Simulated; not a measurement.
# Lu3AlHg: what a guessed cell relaxes into, part 3 of 3

Where does this trial cell of Lu3AlHg go when cell and atoms are let free?

DFT PBE, scalar-relativistic, plane waves, PAW.

## 4. Relaxation on the finer mesh

The end of the coarse run is made exact in the group found at a tolerance of 0.06 Å and reduced to its primitive cell.

File input.yaml:

```yaml
crystal:
  lattice:
    - [5.3577304795, 0.0, 0.0]
    - [0.0, 5.3577304795, 0.0]
    - [0.0, 0.0, 5.3577304795]
  atoms:
    - { symbol: Lu, position: [0.5, 0.5, 0.0] }
    - { symbol: Lu, position: [0.5, 0.0, 0.5] }
    - { symbol: Lu, position: [0.0, 0.5, 0.5] }
    - { symbol: Al, position: [0.5, 0.5, 0.5] }
    - { symbol: Hg, position: [0.0, 0.0, 0.0] }
basis:
  ecutwfc: 420
kpoints:
  mp_grid: { grid: [8, 8, 8] }
hamiltonian:
  xc: pbe
scf:
  occupations: { method: gaussian, width: 0.1 }
output:
  forces: true
  stress: true
  eigenvalues: true
relax:
  adjacent_minimum: "off"
  f_tol: 0.01
  max_steps: 80
  cell: { stress_tol: 0.05 }
```

On the command line:

```console
$ dft run input.yaml --threads 1 --pin off --max-ram 2048MiB --backend cpu --events-out ev --progress --plain --runs-dir out
```

Standard output, shortened:

```text
Warning: RAYON_NUM_THREADS=1 ignored (pool sized by the plan → 1); use --threads N
[...]
Pseudopotentials: kind: paw
Pseudopotential: Lu, paw, valence charge 25, recommended cutoff 420 eV (normal), Lu.paw
Pseudopotential: Al, paw, valence charge 3, recommended cutoff 420 eV (normal), Al.paw
Pseudopotential: Hg, paw, valence charge 20, recommended cutoff 420 eV (normal), Hg.paw
Functional definition: PBE
[...]
Crystal: 5 atoms, lattice volume = 153.795 Å³
[...]
  cell:  # Å, volume = 154.7228 Å³
    - [5.368480674287517, -5.617295671129437e-35, 0.0]
    - [-5.617295671129437e-35, 5.368480674287517, 0.0]
    - [3.209883240645393e-35, 0.0, 5.368480674287517]
  atoms:
    - { symbol: Lu, position: [0.5, 0.5, -5.382651264470619e-38] }
    - { symbol: Lu, position: [0.5, 5.6283809961094995e-37, 0.5] }
    - { symbol: Lu, position: [-1.797337465701493e-36, 0.5, 0.5] }
    - { symbol: Al, position: [0.5, 0.5, 0.5] }
    - { symbol: Hg, position: [2.6960061985522408e-36, 2.457297316388762e-38, -2.4104916532194514e-37] }
```

Wall time 76 s (1 thread of Arm Neoverse V1, shared host); peak memory 0.54 GiB.

Step by step:

| step | energy from step 1 (eV/cell) | largest force component (eV/Å) | pressure (GPa) | volume (Å³) |
| --- | --- | --- | --- | --- |
| 1 | 0.0000 | 0.0000 | 0.25 | 153.80 |
| 2 | -0.0005 | 0.0000 | 0.01 | 154.72 |
| 3 | -0.0008 | 0.0000 | 0.01 | 154.72 |

Step 1 is the start. Step 3 repeats the geometry before it on a plane-wave basis chosen anew for that cell, so its energy need not be comparable with the rows above.

|  | before | after | change |
| --- | --- | --- | --- |
| a (Å) | 5.358 | 5.368 | +0.2 % |
| b (Å) | 5.358 | 5.368 | +0.2 % |
| c (Å) | 5.358 | 5.368 | +0.2 % |
| volume (Å³/atom) | 30.76 | 30.94 | +0.6 % |
| shortest distance (Å) | 2.679 | 2.684 | +0.2 % |
| space group (0.01 Å) | Pm-3m | Pm-3m | same |

The run keeps the 48 symmetry operations of the start, so it could not have lowered the symmetry.

## 5. Changing settings: same input

input.yaml, as its differences from that of step 4:

```diff
@@ -21,4 +21,4 @@
   forces: true
+  eigenvalues: true
   stress: true
-  eigenvalues: true
 relax:
```

On the command line:

```console
$ dft run input.yaml --threads 1 --pin off --max-ram 2048MiB --backend cpu --events-out ev --progress --plain --runs-dir out
```

Standard output, shortened:

```text
Warning: RAYON_NUM_THREADS=1 ignored (pool sized by the plan → 1); use --threads N
[...]
[... 5 set-up lines as earlier in the session ...]
[...]
Crystal: 5 atoms, lattice volume = 153.795 Å³
[...]
  cell:  # Å, volume = 154.7228 Å³
    - [5.368480674287517, -5.617295671129437e-35, 0.0]
    - [-5.617295671129437e-35, 5.368480674287517, 0.0]
    - [3.209883240645393e-35, 0.0, 5.368480674287517]
  atoms:
    - { symbol: Lu, position: [0.5, 0.5, -5.382651264470619e-38] }
    - { symbol: Lu, position: [0.5, 5.6283809961094995e-37, 0.5] }
    - { symbol: Lu, position: [-1.797337465701493e-36, 0.5, 0.5] }
    - { symbol: Al, position: [0.5, 0.5, 0.5] }
    - { symbol: Hg, position: [2.6960061985522408e-36, 2.457297316388762e-38, -2.4104916532194514e-37] }
```

It took 76 s on 1 thread of Arm Neoverse V1, shared host; peak memory 0.54 GiB.

```tsv
run	ending	energy change	pressure (GPa)	gap (eV)	force (eV/Å)	cycles	time
step 4	converged	0	0.0	0.00	0.00	-	76 s
variant	converged	0.0 meV/atom	0.0	0.00	0.00	-	76 s
```

Energy and cycle count are those of the reference, so the change (incidental keys) left the result and the number of cycles as they were.

## 6. What came out

The summary covers parts 1 to 3. Changes of volume or cell count from the first structure of part 1.

| quantity | value |
| --- | --- |
| symmetry at the end (tolerance 0.05 Å) | space group Pm-3m (No. 221) |
| conventional cell | a = 5.368 Å, b = 5.368 Å, c = 5.368 Å, α = 90.00°, β = 90.00°, γ = 90.00° |
| volume | 30.94 Å³/atom |
| energy over the elements | +0.33 eV/atom |
| gap on the mesh | none (metal) |

What this shows: The space group Pm-3m (No. 221) is kept, and the volume per atom grows by 59.1 % from the first guess. The formation energy is positive, so the separate elements lie lower. No finished test with a distortion of lower symmetry is shown, so the end may be a saddle point. The runs treat Hg, Lu without spin-orbit coupling.
